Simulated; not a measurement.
# Nudged elastic band run: Be2S2NO8

Input:

```yaml
crystal:
  lattice:
    - [6.349819, 0.0, 0.0]
    - [0.0, 6.9, 0.0]
    - [0.0, 0.0, 19.013278]
  atoms:
    - { symbol: Be, position: [0.753054, 0.75099515, 0.14017529] }
    - { symbol: S, position: [0.0, 0.0, 0.0525948] }
    - { symbol: O, position: [0.819, 0.87, 0.0702951] }
    - { symbol: O, position: [0.553, 0.63, 0.113043] }
    - { symbol: O, position: [0.6926238, 0.88064702, 0.20790091] }
    - { symbol: O, position: [0.95358772, 0.61673787, 0.15986468] }
    - { symbol: Be, position: [0.25294149, 0.24980421, 0.14016641] }
    - { symbol: S, position: [0.5, 0.5, 0.0525948] }
    - { symbol: O, position: [0.319, 0.37, 0.0702951] }
    - { symbol: O, position: [0.053, 0.13, 0.113043] }
    - { symbol: O, position: [0.18945236, 0.37903789, 0.20746061] }
    - { symbol: O, position: [0.45091871, 0.11433903, 0.16123005] }
    - { symbol: Be, position: [0.25900702, 0.73250627, 0.30584877] }
    - { symbol: S, position: [0.50280261, -0.00259209, 0.22460775] }
    - { symbol: O, position: [0.32052676, 0.87115325, 0.24051906] }
    - { symbol: O, position: [0.0457576, 0.61949024, 0.28520081] }
    - { symbol: O, position: [0.31044188, 0.78081342, 0.38446911] }
    - { symbol: O, position: [0.42825571, 0.63445628, 0.35623565] }
    - { symbol: Be, position: [0.71699708, 0.28073499, 0.30807346] }
    - { symbol: S, position: [0.00059006, 0.49812265, 0.2232475] }
    - { symbol: O, position: [0.81526225, 0.37438122, 0.2375876] }
    - { symbol: O, position: [0.54627231, 0.11999227, 0.28622822] }
    - { symbol: O, position: [0.69322098, 0.40179891, 0.37815884] }
    - { symbol: O, position: [0.84523367, 0.26167376, 0.37863052] }
    - { symbol: "N", position: [0.28845953, 0.19926875, 0.46016142] }
    - { symbol: "N", position: [0.2820336, 0.21787184, 0.51757234] }
basis:
  ecutwfc: 420.0
kpoints:
  mp_grid: { grid: [2, 2, 1] }
hamiltonian:
  xc: pbesol
scf:
  occupations: { method: fermi_dirac, width: 0.02 }
  lower_state_search: "off"
  max_iter: 73
neb:
  images: 5
  f_tol: 0.05
  initial_path: idpp
  max_iterations: 9
  optimiser: fire
  spring: 1.0
  constraints: [{ sites: [1, 2, 3, 7, 8, 9] }]
  final_atoms:
    - { symbol: Be, position: [0.75205887, 0.75156797, 0.13966439] }
    - { symbol: S, position: [0.0, 0.0, 0.05259482] }
    - { symbol: O, position: [0.81899999, 0.87, 0.07029511] }
    - { symbol: O, position: [0.55299999, 0.63, 0.11304296] }
    - { symbol: O, position: [0.69628903, 0.88825884, 0.20590849] }
    - { symbol: O, position: [0.95049546, 0.61808528, 0.16400325] }
    - { symbol: Be, position: [0.25048023, 0.25136982, 0.13941939] }
    - { symbol: S, position: [0.49999999, 0.5, 0.05259482] }
    - { symbol: O, position: [0.31899999, 0.37, 0.07029511] }
    - { symbol: O, position: [0.053, 0.13, 0.11304296] }
    - { symbol: O, position: [0.17915634, 0.37125927, 0.20839325] }
    - { symbol: O, position: [0.45961189, 0.13112439, 0.16226717] }
    - { symbol: Be, position: [0.30775707, 0.70358341, 0.28787098] }
    - { symbol: S, position: [0.5102455, 0.00697099, 0.22359258] }
    - { symbol: O, position: [0.32148025, 0.88406217, 0.2377204] }
    - { symbol: O, position: [0.07499081, 0.62118313, 0.2867465] }
    - { symbol: O, position: [0.20992217, 1.3678291, 0.5129302] }
    - { symbol: O, position: [0.50913015, 0.64156869, 0.32084292] }
    - { symbol: Be, position: [0.66190262, 0.31973083, 0.31288614] }
    - { symbol: S, position: [0.00049113, 0.49987259, 0.22690707] }
    - { symbol: O, position: [0.81360107, 0.38929795, 0.24817853] }
    - { symbol: O, position: [0.5544337, 0.11797335, 0.28765328] }
    - { symbol: O, position: [0.49837443, 0.45214768, 0.35048224] }
    - { symbol: O, position: [0.95076305, 0.36004292, 0.40775454] }
    - { symbol: "N", position: [0.03581401, 0.32739437, 0.50849745] }
    - { symbol: "N", position: [0.78856842, 0.2852253, 0.39221966] }
  order_check: false
```

Launched with:

```bash
$ dft run input.yaml --threads 2 --pin off --max-ram 5120MiB --backend cpu --events-out ev --progress --plain --runs-dir out
```

Output, in part (warnings, iteration lines):

```
NEB end point (image 0): max|allowed force component| = 7.687e-3 eV/Å (the criterion of neb.relax_end_points is 1.000e-2)
WARN: NEB end point (image 6): max|allowed force component| = 5.172e-1 eV/Å (the criterion of neb.relax_end_points is 1.000e-2). That is over neb.f_tol: it is no minimum, so the barrier can be far off. Relax it first
NEB iter   1: max|band force component| = 9.392e0 eV/Å  barrier→ = 20.2980 eV  barrier← = 19.5011 eV  Δτ_max = 0.1722 Å  (276 SCF iters)
NEB iter   2: max|band force component| = 1.213e1 eV/Å  barrier→ = 19.1627 eV  barrier← = 18.3658 eV  Δτ_max = 0.2000 Å  (144 SCF iters)
NEB iter   3: max|band force component| = 2.249e1 eV/Å  barrier→ = 17.9771 eV  barrier← = 17.1802 eV  Δτ_max = 0.2000 Å  (154 SCF iters)
NEB iter   4: max|band force component| = 1.074e1 eV/Å  barrier→ = 17.2937 eV  barrier← = 16.4968 eV  Δτ_max = 0.1599 Å  (139 SCF iters)
NEB iter   5: max|band force component| = 1.061e1 eV/Å  barrier→ = 15.5277 eV  barrier← = 14.7308 eV  Δτ_max = 0.1630 Å  (167 SCF iters)
NEB iter   6: max|band force component| = 1.171e1 eV/Å  barrier→ = 13.1770 eV  barrier← = 12.3801 eV  Δτ_max = 0.0436 Å  (170 SCF iters)
NEB iter   7: max|band force component| = 1.006e1 eV/Å  barrier→ = 12.4013 eV  barrier← = 11.6044 eV  Δτ_max = 0.0811 Å  (139 SCF iters)
NEB iter   8: max|band force component| = 1.016e1 eV/Å  barrier→ = 10.6722 eV  barrier← = 9.8753 eV  Δτ_max = 0.0375 Å  (159 SCF iters)
NEB iter   9: max|band force component| = 9.888e0 eV/Å  barrier→ = 9.6895 eV  barrier← = 8.8926 eV  Δτ_max = 0.0742 Å  (122 SCF iters)
Error: NEB band did not converge after 9 iterations: max|band force component| = 9.89e0 eV/Å (threshold 5.0e-2); raise `neb.max_iterations` in a new run, which can start from the last band evaluated (`neb.initial_path`, with `crystal.atoms` and `neb.final_atoms` set to its first and last images), …
```

It did not converge within its limit. The band didn't meet its force threshold, so its energies are provisional: the largest band force was still 9.89 eV/Å, and over the last iterations the top moved between 9.69 and 12.40 eV. The end points aren't both relaxed to the band's threshold either. Limits of this set-up: coarse k mesh, thin slab, slab without dipole correction, no dispersion correction for a molecule that may bind weakly.

Final band (atoms are numbered from 1 in the order of the input):

```json
{"image": "0", "path coordinate (Å)": "0.00", "energy (eV)": "0.00", "Be13–O17 (Å)": "1.57", "O17–O18 (Å)": "1.37", "Be19–O24 (Å)": "1.57"}
{"image": "1", "path coordinate (Å)": "1.28", "energy (eV)": "3.04", "Be13–O17 (Å)": "2.24", "O17–O18 (Å)": "1.92", "Be19–O24 (Å)": "1.59"}
{"image": "2", "path coordinate (Å)": "2.62", "energy (eV)": "9.69", "Be13–O17 (Å)": "3.42", "O17–O18 (Å)": "3.33", "Be19–O24 (Å)": "1.60"}
{"image": "3", "path coordinate (Å)": "4.04", "energy (eV)": "9.29", "Be13–O17 (Å)": "4.27", "O17–O18 (Å)": "4.33", "Be19–O24 (Å)": "1.80"}
{"image": "4", "path coordinate (Å)": "5.47", "energy (eV)": "3.07", "Be13–O17 (Å)": "4.97", "O17–O18 (Å)": "5.03", "Be19–O24 (Å)": "2.10"}
{"image": "5", "path coordinate (Å)": "6.75", "energy (eV)": "1.47", "Be13–O17 (Å)": "5.41", "O17–O18 (Å)": "4.92", "Be19–O24 (Å)": "2.45"}
{"image": "6", "path coordinate (Å)": "7.94", "energy (eV)": "0.80", "Be13–O17 (Å)": "4.91", "O17–O18 (Å)": "4.53", "Be19–O24 (Å)": "2.59"}
```

The run took 27 min on 2 threads of Intel(R) Xeon(R) Platinum 8259CL CPU @ 2.50GHz (Skylake/Cascade Lake) (shared host), peak memory 2.2 GiB.
